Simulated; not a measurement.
# ScH3Br2: one candidate of a structure search, part 3 of 4

Where does this trial cell of ScH3Br2 go when cell and atoms are let free?

DFT PBE, scalar-relativistic, plane waves, PAW. The steps go on from the part before.

## 4. Coarse relaxation, continued

The end of the coarse run is made exact in the group found at a tolerance of 0.06 Å and reduced to its primitive cell.

input.yaml

```yaml
crystal:
  lattice:
    - [5.0418764014, 0.0, 0.0]
    - [-2.5209382007, 4.3663930463, 0.0]
    - [0.0, 0.0, 3.8827229355]
  atoms:
    - { symbol: Sc, position: [0.0, 0.0, 0.0] }
    - { symbol: H, position: [0.5, 0.0, 0.5] }
    - { symbol: H, position: [0.5, 0.5, 0.5] }
    - { symbol: H, position: [0.0, 0.5, 0.5] }
    - { symbol: Br, position: [0.3333333333, 0.6666666667, 0.0] }
    - { symbol: Br, position: [0.6666666667, 0.3333333333, 0.0] }
basis:
  ecutwfc: 420
kpoints:
  mp_grid: { grid: [6, 6, 4] }
hamiltonian:
  xc: pbe
scf:
  occupations: { method: gaussian, width: 0.1 }
  lower_state_search: "off"
output:
  forces: true
  stress: true
  eigenvalues: true
relax:
  adjacent_minimum: "off"
  f_tol: 0.04
  max_steps: 70
  cell: { stress_tol: 0.4 }
```

The run is started by

```
> dft run input.yaml --threads 1 --pin off --max-ram 2560MiB --backend cpu --events-out ev --progress --plain --runs-dir out
```

Log:

```text
Warning: RAYON_NUM_THREADS=1 ignored (pool sized by the plan → 1); use --threads N
Engine: dft, x86_64-unknown-linux-gnu
Pseudopotentials: kind: paw
Pseudopotential: Sc, paw, valence charge 11, recommended cutoff 420 eV (normal), Sc.paw
Pseudopotential: H, paw, valence charge 1, recommended cutoff 420 eV (normal), H.paw
Pseudopotential: Br, paw, valence charge 7, recommended cutoff 420 eV (normal), Br.paw
Functional definition: PBE
  parameter kappa = 0.804
  parameter beta = 0.06672455060314922
  exchange = pbe_x(kappa = kappa, mu = beta*pi^2/3)
  correlation = pbe_c(beta = beta)
Crystal: 6 atoms, lattice volume = 85.477 Å³
Basis set: ecut = 420 eV, 1687 PW (Γ), exchange–correlation on 72×72×54 points (8 copies of the dense FFT grid, shifted against one another)
Bands: 20, of which v1, the nominal top of the filled ones, is band 14 counted from 1 (13 counted from 0)
Symmetry: 24 space group operations
Space group: P6/mmm (ITA 191), of the structure as read, at distance tolerance 4.4e-5 Å
k-points: 21 of 144
Non-local potential: Sc, projectors of the file, l = 0: 3, l = 1: 2, l = 2: 3, l = 3: 1
Non-local potential: H, projectors of the file, l = 0: 2, l = 1: 1
Non-local potential: Br, projectors of the file, l = 0: 2, l = 1: 2, l = 2: 2
PAW form: soft (Blöchl's): semilocal exchange-correlation on the pseudo side does not see the compensation charge
PAW one-centre angular grid: Sc, 590 points (default); XC on 64 Gauss nodes
PAW one-centre angular grid: H, 110 points (default); XC on 64 Gauss nodes
PAW one-centre angular grid: Br, 110 points (default); XC on 64 Gauss nodes
Initial density: superposition of atomic densities (neutral atoms: chi_scale 0, normalization atom), corrected by the library's trained network
Initial wavefunctions: pseudopotential atomic-orbital guess
Functional: x = pbe(κ = 0.804, μ = 0.2195149727645171), c = pbe(β = 0.06672455060314922)
SCF iter   1: F=—  HF=-7745.742048 eV  |F-HF|=—  |Δ(HF+E_count)|=         —  Δρ=7.54e-3  dr2=7.31e-2  ethr=1.77e-3  ⟨swp⟩=6.0  Hψ=2118  notcnv=0
preconditioner: auto → Kerker (q_TF=auto, 2.265 Å⁻¹)  [metal: Δε(μ)=0.034 eV  Ē_g=7.652 eV  σ=0.100 eV  W_gap=0.19  n_scr=20 (ndim 8)  ℏωp=18.0 eV  f_vac=0.000  D(μ)=5.05/eV (n_scr^D=46)]
SCF iter   2: F=—  HF=-7745.734632 eV  |F-HF|=—  |Δ(HF+E_count)|=   7.42e-3  Δρ=3.68e-3  dr2=1.84e-2  ethr=2.61e-4  ⟨swp⟩=1.5  Hψ=612  notcnv=0
SCF iter   3: F=—  HF=-7745.732458 eV  |F-HF|=—  |Δ(HF+E_count)|=   2.17e-3  Δρ=5.14e-4  dr2=3.84e-4  ethr=6.57e-5  ⟨swp⟩=1.2  Hψ=400  notcnv=0  defer=1
SCF iter   4: F=—  HF=-7745.732449 eV  |F-HF|=—  |Δ(HF+E_count)|=   8.70e-6  Δρ=1.41e-4  dr2=2.32e-5  ethr=1.37e-6  ⟨swp⟩=2.2  Hψ=545  notcnv=0  defer=1
SCF iter   5: F=—  HF=-7745.732412 eV  |F-HF|=—  |Δ(HF+E_count)|=   3.71e-5  Δρ=3.09e-5  dr2=1.81e-6  ethr=8.28e-8  ⟨swp⟩=2.4  Hψ=598  notcnv=0  defer=1
SCF iter   6: F=-7745.732412 eV  HF=-7745.732412 eV  |F-HF|=1.49e-8  |Δ(HF+E_count)|=   2.56e-7  Δρ=8.68e-6  dr2=9.50e-8  ethr=3.57e-10  ⟨swp⟩=8.1  Hψ=2281  notcnv=0
SCF 1 converged in 6 iterations: F = -7745.732412 eV  dr2 = 9.50e-8
relax step   1: F+E_penalty+E_count = -7745.73241213 eV  Δ(F+E_penalty+E_count) = +0.000e0 eV  max|allowed force component| = 4.441e-16 eV/Å  Δτ_max = 0.0000 Å  P = -0.266 GPa  Ω = 85.477 Å³  (6 SCF iters, dr2 threshold 1.00e-7 eV, accepted)
Crystal: 6 atoms, lattice volume = 83.688 Å³
Basis set: ecut = 420 eV, 1663 PW (Γ), exchange–correlation on 72×72×54 points (8 copies of the dense FFT grid, shifted against one another)
Initial density: handed on by an earlier stage of this run
Initial wavefunctions: those handed on with the density
iter 1 solved again at ethr=5.67e-4 eV; its pass at ethr=3.10e-3 eV (dr2=1.59e-1 eV) is discarded
SCF iter   1: F=—  HF=-7745.791156 eV  |F-HF|=—  |Δ(HF+E_count)|=         —  Δρ=8.55e-3  dr2=1.59e-1  ethr=5.67e-4  ⟨swp⟩=1.0  Hψ=2366  notcnv=0
preconditioner: auto → Kerker (q_TF=auto, 2.273 Å⁻¹)  [metal: Δε(μ)=0.075 eV  Ē_g=7.739 eV  σ=0.100 eV  W_gap=0.37  n_scr=20 (ndim 8)  ℏωp=18.2 eV  f_vac=0.000  D(μ)=4.65/eV (n_scr^D=44)]
SCF iter   2: F=—  HF=-7745.777162 eV  |F-HF|=—  |Δ(HF+E_count)|=   1.40e-2  Δρ=4.16e-3  dr2=4.32e-2  ethr=5.67e-4  ⟨swp⟩=1.0  Hψ=420  notcnv=0
SCF iter   3: F=—  HF=-7745.771596 eV  |F-HF|=—  |Δ(HF+E_count)|=   5.57e-3  Δρ=7.13e-4  dr2=6.63e-4  ethr=1.54e-4  ⟨swp⟩=1.2  Hψ=424  notcnv=0
SCF iter   4: F=—  HF=-7745.771489 eV  |F-HF|=—  |Δ(HF+E_count)|=   1.07e-4  Δρ=2.13e-4  dr2=5.86e-5  ethr=2.37e-6  ⟨swp⟩=2.3  Hψ=623  notcnv=0
SCF iter   5: F=—  HF=-7745.771456 eV  |F-HF|=—  |Δ(HF+E_count)|=   3.33e-5  Δρ=4.71e-5  dr2=4.08e-6  ethr=2.09e-7  ⟨swp⟩=1.8  Hψ=535  notcnv=0
SCF iter   6: F=-7745.771455 eV  HF=-7745.771455 eV  |F-HF|=1.77e-8  |Δ(HF+E_count)|=   4.35e-7  Δρ=1.30e-5  dr2=2.00e-7  ethr=2.14e-9  ⟨swp⟩=7.1  Hψ=2012  notcnv=0
SCF 2 converged in 6 iterations: F = -7745.771455 eV  dr2 = 2.00e-7
relax step   2: F+E_penalty+E_count = -7745.77145544 eV  Δ(F+E_penalty+E_count) = -3.904e-2 eV  max|allowed force component| = 1.480e-16 eV/Å  Δτ_max = 0.0000 Å  P = -0.114 GPa  Ω = 83.688 Å³  energy of the carried Pulay correction = +7.269e-4 eV  (6 SCF iters, dr2 threshold 6.00e-7 eV, accepted)
Crystal: 6 atoms, lattice volume = 81.661 Å³
Basis set: ecut = 420 eV, 1577 PW (Γ), exchange–correlation on 72×72×54 points (8 copies of the dense FFT grid, shifted against one another)
iter 1 solved again at ethr=5.84e-4 eV; its pass at ethr=3.10e-3 eV (dr2=1.64e-1 eV) is discarded
SCF iter   1: F=—  HF=-7745.785466 eV  |F-HF|=—  |Δ(HF+E_count)|=         —  Δρ=8.64e-3  dr2=1.64e-1  ethr=5.84e-4  ⟨swp⟩=1.0  Hψ=2446  notcnv=0
preconditioner: auto → Kerker (q_TF=auto, 2.283 Å⁻¹)  [metal: Δε(μ)=0.033 eV  Ē_g=7.837 eV  σ=0.100 eV  W_gap=0.18  n_scr=20 (ndim 8)  ℏωp=18.4 eV  f_vac=0.000  D(μ)=4.75/eV (n_scr^D=44)]
SCF iter   2: F=—  HF=-7745.770871 eV  |F-HF|=—  |Δ(HF+E_count)|=   1.46e-2  Δρ=4.28e-3  dr2=4.50e-2  ethr=5.84e-4  ⟨swp⟩=1.0  Hψ=421  notcnv=0
SCF iter   3: F=—  HF=-7745.764666 eV  |F-HF|=—  |Δ(HF+E_count)|=   6.20e-3  Δρ=7.84e-4  dr2=8.15e-4  ethr=1.61e-4  ⟨swp⟩=1.6  Hψ=441  notcnv=0
SCF iter   4: F=—  HF=-7745.764523 eV  |F-HF|=—  |Δ(HF+E_count)|=   1.43e-4  Δρ=2.33e-4  dr2=6.84e-5  ethr=2.91e-6  ⟨swp⟩=2.1  Hψ=587  notcnv=0
SCF iter   5: F=—  HF=-7745.764508 eV  |F-HF|=—  |Δ(HF+E_count)|=   1.57e-5  Δρ=4.16e-5  dr2=2.75e-6  ethr=2.44e-7  ⟨swp⟩=1.8  Hψ=500  notcnv=0
SCF iter   6: F=-7745.764507 eV  HF=-7745.764507 eV  |F-HF|=1.17e-8  |Δ(HF+E_count)|=   1.24e-7  Δρ=1.17e-5  dr2=1.66e-7  ethr=2.14e-9  ⟨swp⟩=7.1  Hψ=2006  notcnv=0
SCF 3 converged in 6 iterations: F = -7745.764507 eV  dr2 = 1.66e-7
relax step   3: F+E_penalty+E_count = -7745.76450743 eV  Δ(F+E_penalty+E_count) = +6.948e-3 eV  max|allowed force component| = 3.146e-16 eV/Å  Δτ_max = 0.0000 Å  P = +0.573 GPa  Ω = 81.661 Å³  energy of the carried Pulay correction = +1.571e-3 eV  (6 SCF iters, dr2 threshold 6.00e-7 eV, rejected (line search))
Crystal: 6 atoms, lattice volume = 83.334 Å³
Basis set: ecut = 420 eV, 1615 PW (Γ), exchange–correlation on 72×72×54 points (8 copies of the dense FFT grid, shifted against one another)
iter 1 solved again at ethr=2.71e-4 eV; its pass at ethr=3.10e-3 eV (dr2=7.60e-2 eV) is discarded
SCF iter   1: F=—  HF=-7745.787601 eV  |F-HF|=—  |Δ(HF+E_count)|=         —  Δρ=5.77e-3  dr2=7.61e-2  ethr=2.71e-4  ⟨swp⟩=1.0  Hψ=2530  notcnv=0
preconditioner: auto → Kerker (q_TF=auto, 2.275 Å⁻¹)  [metal: Δε(μ)=0.025 eV  Ē_g=7.922 eV  σ=0.100 eV  W_gap=0.14  n_scr=20 (ndim 8)  ℏωp=18.2 eV  f_vac=0.000  D(μ)=4.39/eV (n_scr^D=44)]
SCF iter   2: F=—  HF=-7745.780520 eV  |F-HF|=—  |Δ(HF+E_count)|=   7.08e-3  Δρ=2.74e-3  dr2=1.94e-2  ethr=2.71e-4  ⟨swp⟩=1.0  Hψ=420  notcnv=0
SCF iter   3: F=—  HF=-7745.777971 eV  |F-HF|=—  |Δ(HF+E_count)|=   2.55e-3  Δρ=5.46e-4  dr2=3.48e-4  ethr=6.94e-5  ⟨swp⟩=1.2  Hψ=425  notcnv=0
SCF iter   4: F=—  HF=-7745.777899 eV  |F-HF|=—  |Δ(HF+E_count)|=   7.15e-5  Δρ=1.32e-4  dr2=2.37e-5  ethr=1.24e-6  ⟨swp⟩=2.5  Hψ=572  notcnv=0
SCF iter   5: F=—  HF=-7745.777880 eV  |F-HF|=—  |Δ(HF+E_count)|=   1.97e-5  Δρ=2.82e-5  dr2=9.69e-7  ethr=8.45e-8  ⟨swp⟩=2.6  Hψ=647  notcnv=0
SCF iter   6: F=—  HF=-7745.777878 eV  |F-HF|=—  |Δ(HF+E_count)|=   1.57e-6  Δρ=7.43e-6  dr2=7.09e-8  ethr=3.46e-9  ⟨swp⟩=2.4  Hψ=633  notcnv=0
SCF iter   7: F=-7745.777878 eV  HF=-7745.777878 eV  |F-HF|=6.16e-10  |Δ(HF+E_count)|=   9.27e-9  Δρ=1.34e-6  dr2=1.32e-9  ethr=1.37e-11  ⟨swp⟩=4.0  Hψ=1907  notcnv=0
SCF 4 converged in 7 iterations: F = -7745.777878 eV  dr2 = 1.32e-9
relax step   4: F+E_penalty+E_count = -7745.77787796 eV  Δ(F+E_penalty+E_count) = -6.423e-3 eV  max|allowed force component| = 4.441e-16 eV/Å  Δτ_max = 0.0000 Å  P = -0.177 GPa  Ω = 83.334 Å³  energy of the carried Pulay correction = +8.636e-4 eV  (7 SCF iters, accepted)
Basis set: ecut = 420 eV, 1615 PW (Γ), exchange–correlation on 72×72×50 points (8 copies of the dense FFT grid, shifted against one another)
Initial wavefunctions: pseudopotential atomic-orbital guess (no wavefunctions were taken with the density)
iter 1 solved again at ethr=1.39e-7 eV; its pass at ethr=3.10e-3 eV (dr2=3.89e-5 eV) is discarded
SCF iter   1: F=—  HF=-7745.777227 eV  |F-HF|=—  |Δ(HF+E_count)|=         —  Δρ=9.45e-5  dr2=6.00e-7  ethr=1.39e-7  ⟨swp⟩=4.1  Hψ=3467  notcnv=0
preconditioner: auto → Kerker (q_TF=auto, 2.275 Å⁻¹)  [metal: Δε(μ)=0.020 eV  Ē_g=7.835 eV  σ=0.100 eV  W_gap=0.11  n_scr=20 (ndim 8)  ℏωp=18.2 eV  f_vac=0.000  D(μ)=4.42/eV (n_scr^D=44)]
SCF iter   2: F=—  HF=-7745.777230 eV  |F-HF|=—  |Δ(HF+E_count)|=   2.71e-6  Δρ=4.95e-5  dr2=1.67e-7  ethr=2.14e-9  ⟨swp⟩=2.0  Hψ=647  notcnv=0
iter 3 did not close the SCF: its close was put off for the readings that it lacked (scf_convergence_deferred on its scf_iter line)
SCF iter   3: F=-7745.777237 eV  HF=-7745.777237 eV  |F-HF|=2.31e-9  |Δ(HF+E_count)|=   6.59e-6  Δρ=1.21e-6  dr2=4.01e-10  ethr=5.97e-10  ⟨swp⟩=2.0  Hψ=607  notcnv=0
iter 4 did not close the SCF: its close was put off for the readings that it lacked (scf_convergence_deferred on its scf_iter line)
SCF iter   4: F=-7745.777237 eV  HF=-7745.777237 eV  |F-HF|=1.70e-10  |Δ(HF+E_count)|=   2.18e-9  Δρ=2.99e-7  dr2=3.72e-11  ethr=1.43e-12  ⟨swp⟩=2.1  Hψ=717  notcnv=0
iter 5 did not close the SCF: its close was put off for the readings that it lacked (scf_convergence_deferred on its scf_iter line)
SCF iter   5: F=-7745.777237 eV  HF=-7745.777237 eV  |F-HF|=1.82e-12  |Δ(HF+E_count)|=  1.72e-10  Δρ=9.27e-8  dr2=6.71e-12  ethr=1.00e-12  ⟨swp⟩=1.0  Hψ=420  notcnv=0
iter 6 did not close the SCF: its close was put off for the readings that it lacked (scf_convergence_deferred on its scf_iter line)
SCF iter   6: F=-7745.777237 eV  HF=-7745.777237 eV  |F-HF|=0.00e0  |Δ(HF+E_count)|=    0.00e0  Δρ=1.70e-8  dr2=1.92e-13  ethr=1.00e-12  ⟨swp⟩=1.0  Hψ=420  notcnv=0
SCF iter   7: F=-7745.777237 eV  HF=-7745.777237 eV  |F-HF|=9.09e-13  |Δ(HF+E_count)|=    0.00e0  Δρ=3.60e-9  dr2=1.48e-14  ethr=1.00e-12  ⟨swp⟩=1.4  Hψ=936  notcnv=0
SCF 5 converged in 7 iterations: F = -7745.777237 eV  dr2 = 1.48e-14
relax step   5: F+E_penalty+E_count = -7745.77723652 eV  Δ(F+E_penalty+E_count) = +6.414e-4 eV  max|allowed force component| = 4.441e-16 eV/Å  Δτ_max = 0.0000 Å  P = -0.180 GPa  Ω = 83.334 Å³  stress off target by 3.47e-1 GPa  SCF on the basis re-selected at this cell (its energy is not comparable with the rows above)  (7 SCF iters)
basis re-selected at this cell: Δ(F+E_penalty+E_count) = +6.414e-4 eV, ΔP = -0.003 GPa vs the last step (what re-selecting the basis moved, of the pressure what is left beyond the Pulay correction that the steps carried, after the strain that the cell walked since its last selection, with what the two solves' SCF thresholds leave and, on support functions, any second-order correction that the steps lacked; it is no measure of the basis error at this ecutwfc). The dense FFT grid was sized anew with the basis: this SCF ran on 36×36×25 points, the steps before it on 36×36×27, so part of this shift can come from that change (see relax.cell in the input reference). This SCF's stress stands 3.47e-1 GPa from its target on what of the cell is left free (relax.cell.stress_tol is 4.00e-1 GPa) and its largest allowed force component is 4.44e-16 eV/Å (relax.f_tol is 4.00e-2 eV/Å): within both
SCF converged after 7 iterations
Free energy (F): -7745.777237 eV
Harris-Foulkes:  -7745.777237 eV  (|F-HF|=9.09e-13)
Internal energy: -7745.755142 eV  (E = F + TS)
E sigma→0 (E₀):  -7745.766189 eV
Entropy (-TS):   -0.022095 eV (-3.682 meV/atom)
Fermi energy:    7.414415 eV
--- Per-component energies (eV) ---
  E_band       = -201.657242
  E_kinetic    = 561.995825
  E_local      = -1299.096624  (includes V_loc(G=0)·N_el)
  E_nonlocal   = 227.214556
  E_hartree    = 408.012966
  E_xc         = -656.432813
  E_vxc        = -366.778419  (∫ρ·V_xc dr)
  E_paw        = -5450.395120  (= ΣΔE_a)
  E_vpaw       = -141.015762  (= ΣTr[D̂ρ^β])
  E_aug_tail   = -0.002750  (compensation charges beyond the density's cutoff)
  E_ewald      = -1537.051182
  E_smearing   = -0.022095  (= −TS)
  E_closure    = -0.000000  (closes the sum)
  Σ components = -7745.777237   (vs F -7745.777237, Δ=0.00e0)
--- Forces (eV/Å), atoms counted from 1 ---
  atom   1  Sc    -0.00000000    -0.00000000     0.00000000
  atom   2  H      0.00000000     0.00000000     0.00000000
  atom   3  H      0.00000000     0.00000000     0.00000000
  atom   4  H      0.00000000     0.00000000     0.00000000
  atom   5  Br     0.00000000    -0.00000000     0.00000000
  atom   6  Br    -0.00000000     0.00000000     0.00000000
  max |Σ_I F_I| component: 3.70e-17 eV/Å
--- Stress (GPa, compression-positive) ---
       -0.096364      -0.000000       0.000000
        0.000000      -0.096364       0.000000
        0.000000       0.000000      -0.346662
  P = ⅓ Tr σ = -0.1798 GPa (-1.798 kbar)
--- Band table (eV; the first three rows and the last of 21) ---
  k-point 0: bands = ["-43.5371", "-22.1860", "-22.1860", "-21.9740", "-10.1923", "-8.0251", "0.1797", "0.1797", "3.3097", "3.9088", "3.9088", "3.9244", "5.1654", "7.8999", "8.3909", "8.3909", "8.6861", "8.6861", "9.4780", "9.6942"]
  k-point 1: bands = ["-43.5353", "-22.1836", "-22.1836", "-22.0009", "-9.9969", "-7.9128", "0.3816", "0.5797", "0.5797", "4.1179", "4.1179", "4.1230", "6.9351", "6.9351", "7.1266", "8.1072", "8.1072", "8.7097", "9.4387", "9.4387"]
  k-point 2: bands = ["-43.5335", "-22.1812", "-22.1812", "-22.0275", "-9.7797", "-7.7943", "-0.9281", "1.1236", "1.1236", "3.2930", "4.3718", "4.3718", "5.5383", "5.5383", "7.5572", "7.5572", "8.9410", "9.4132", "9.4132", "9.7178"]
  k-point 20: bands = ["-43.5334", "-22.1854", "-22.1854", "-22.0271", "-8.8828", "-8.8828", "0.4275", "0.4275", "0.4574", "3.0707", "3.0707", "4.8697", "5.9703", "7.7392", "7.7392", "8.3545", "8.3545", "9.1832", "9.5919", "9.5919"]
--- Relaxed structure (4 steps of the walk, 3 accepted, 1 SCFs on fresh bases) ---
  F+E_penalty+E_count = -7745.77723652 eV   max|allowed force component| = 4.441e-16 eV/Å   (the final SCF, on the basis selected at the relaxed cell)
  cell:  # Å, volume = 83.3341 Å³
    - [5.108978885560733, 0.0, 0.0]
    - [-2.5544894427803664, 4.424505502293905, 0.0]
    - [0.0, 0.0, 3.68658221510713]
  atoms:
    - { symbol: Sc, position: [1.1931235345942225e-34, 6.248637549576102e-35, 0.0] }
    - { symbol: H, position: [0.5, 2.572968402766631e-35, 0.49999999999999994] }
    - { symbol: H, position: [0.5, 0.49999999999999994, 0.49999999999999994] }
    - { symbol: H, position: [-2.7755575615628914e-17, 0.49999999999999994, 0.49999999999999994] }
    - { symbol: Br, position: [0.3333333333333332, 0.6666666666666666, 0.0] }
    - { symbol: Br, position: [0.6666666666666669, 0.3333333333333333, 0.0] }
```

Run time: 9.1 s. Hardware: 1 thread of AMD EPYC 7B13 (Zen 3), shared host; peak memory 0.43 GiB.

Relaxation path:

| step | E - E(step 1) (eV/cell) | largest force component (eV/Å) | pressure (GPa) | volume (Å³) |
| --- | --- | --- | --- | --- |
| 1 | 0.0000 | 0.0000 | -0.27 | 85.48 |
| 2 | -0.0390 | 0.0000 | -0.11 | 83.69 |
| 3 | -0.0321 | 0.0000 | 0.57 | 81.66 |
| 4 | -0.0455 | 0.0000 | -0.18 | 83.33 |
| 5 | -0.0448 | 0.0000 | -0.18 | 83.33 |

Step 1 is the start. Step 5 repeats the geometry before it on a plane-wave basis chosen anew for that cell, so its energy need not be comparable with the rows above. Step 3 was tried and not accepted.

|  | before | after | change |
| --- | --- | --- | --- |
| a (Å) | 5.042 | 5.109 | +1.3 % |
| b (Å) | 5.042 | 5.109 | +1.3 % |
| c (Å) | 3.883 | 3.687 | -5.1 % |
| volume (Å³/atom) | 14.25 | 13.89 | -2.5 % |
| shortest distance (Å) | 2.426 | 2.361 | -2.7 % |
| space group (0.01 Å) | P6/mmm | P6/mmm | same |

The run keeps the 24 symmetry operations of the start, so it could not have lowered the symmetry.

## 5. Another rough relaxation

The end of the coarse run is made exact in the group found at a tolerance of 0.06 Å and reduced to its primitive cell.

input.yaml, as its differences from that of step 4:

```diff
@@ -2,5 +2,5 @@
   lattice:
-    - [5.0418764014, 0.0, 0.0]
-    - [-2.5209382007, 4.3663930463, 0.0]
-    - [0.0, 0.0, 3.8827229355]
+    - [5.1089788856, 0.0, 0.0]
+    - [-2.5544894428, 4.4245055023, 0.0]
+    - [0.0, 0.0, 3.6865822151]
   atoms:
@@ -15,3 +15,3 @@
 kpoints:
-  mp_grid: { grid: [6, 6, 4] }
+  mp_grid: { grid: [6, 6, 6] }
 hamiltonian:
```

The run is started by

```
> dft run input.yaml --threads 1 --pin off --max-ram 2560MiB --backend cpu --events-out ev --progress --plain --runs-dir out
```

Log, shortened:

```text
[...]
relax step   5: F+E_penalty+E_count = -7745.70698435 eV  Δ(F+E_penalty+E_count) = -1.305e-3 eV  max|allowed force component| = 3.308e-16 eV/Å  Δτ_max = 0.0000 Å  P = -0.091 GPa  Ω = 85.661 Å³  stress off target by 1.14e-1 GPa  SCF on the basis re-selected at this cell (its energy is not [...]
SCF converged after 6 iterations
Free energy (F): -7745.706984 eV
[...]
E sigma→0 (E₀):  -7745.695906 eV
[...]
    - [2.167349195253266e-34, 6.502047585759799e-34, 3.866127462796023]
  atoms:
    - { symbol: Sc, position: [4.814059688159471e-34, 1.2091306922949425e-34, 0.0] }
    - { symbol: H, position: [0.5, -1.4025916030621331e-34, 0.5] }
    - { symbol: H, position: [0.5, 0.49999999999999994, 0.5] }
    - { symbol: H, position: [-2.7755575615628914e-17, 0.49999999999999994, 0.5] }
    - { symbol: Br, position: [0.33333333333333326, 0.6666666666666666, 0.0] }
    - { symbol: Br, position: [0.6666666666666667, 0.33333333333333326, 0.0] }
```

Wall time 11 s (1 thread of AMD EPYC 7B13 (Zen 3), shared host); peak memory 0.45 GiB.

## 6. Spin check on a coarse mesh

input.yaml

```yaml
crystal:
  lattice:
    - [5.058106259, 0.0, 0.0]
    - [-2.5290531295, 4.3804485153, 0.0]
    - [0.0, 0.0, 3.8661274628]
  atoms:
    - { symbol: Sc, position: [0.0, 0.0, 0.0], spin: 1.0 }
    - { symbol: H, position: [0.5, 0.0, 0.5] }
    - { symbol: H, position: [0.5, 0.5, 0.5] }
    - { symbol: H, position: [0.0, 0.5, 0.5] }
    - { symbol: Br, position: [0.3333333333, 0.6666666667, 0.0] }
    - { symbol: Br, position: [0.6666666667, 0.3333333333, 0.0] }
basis:
  ecutwfc: 420
kpoints:
  mp_grid: { grid: [6, 6, 4] }
hamiltonian:
  xc: pbe
scf:
  occupations: { method: gaussian, width: 0.1 }
  lower_state_search: "off"
output:
  forces: true
  stress: true
  eigenvalues: true
  populations: true
magnetization:
  spin_polarized: true
```

The run is started by

```
> dft run input.yaml --threads 1 --pin off --max-ram 2560MiB --backend cpu --events-out ev --progress --plain --runs-dir out
```

Log, shortened:

```text
[...]
SCF converged after 20 iterations
Magnetization: 0.0001 μB (14.0000 up, 14.0000 down)
Absolute magnetization: 0.0001 μB (∫|ρ↑−ρ↓|, with the PAW one-centre terms)
Spin contamination: 0.0000 ħ² per cell (⟨S²⟩ above its minimum at these occupations)
[...]
--- Löwdin populations: 6 sites ---
  site symbol       q [e]    m [muB]
     0     Sc     10.2761     0.0000
     1      H      1.1633     0.0000
     2      H      1.1633     0.0000
     3      H      1.1633     0.0000
     4     Br      6.9776     0.0000
     5     Br      6.9776     0.0000
  spilling = 0.009950 (of n_electrons = 28.000000)
```

It took 8 s on 1 thread of AMD EPYC 7B13 (Zen 3), shared host; peak memory 0.45 GiB.

By site:

```csv
atom,Löwdin electrons
Sc1,10.28
H2,1.16
H3,1.16
H4,1.16
Br5,6.98
Br6,6.98
```

The Löwdin counts miss 0.28 of the 28 electrons, which the atomic orbitals do not span, so they are no charges.

The same cell is solved with trial moments on Sc. The largest site moment that stays is 0.00 μB and the cell's total 0.00 μB. The workflow keeps spin only above 0.25 μB on a site, so the next run goes without spin.

[end of part 3 of 4]
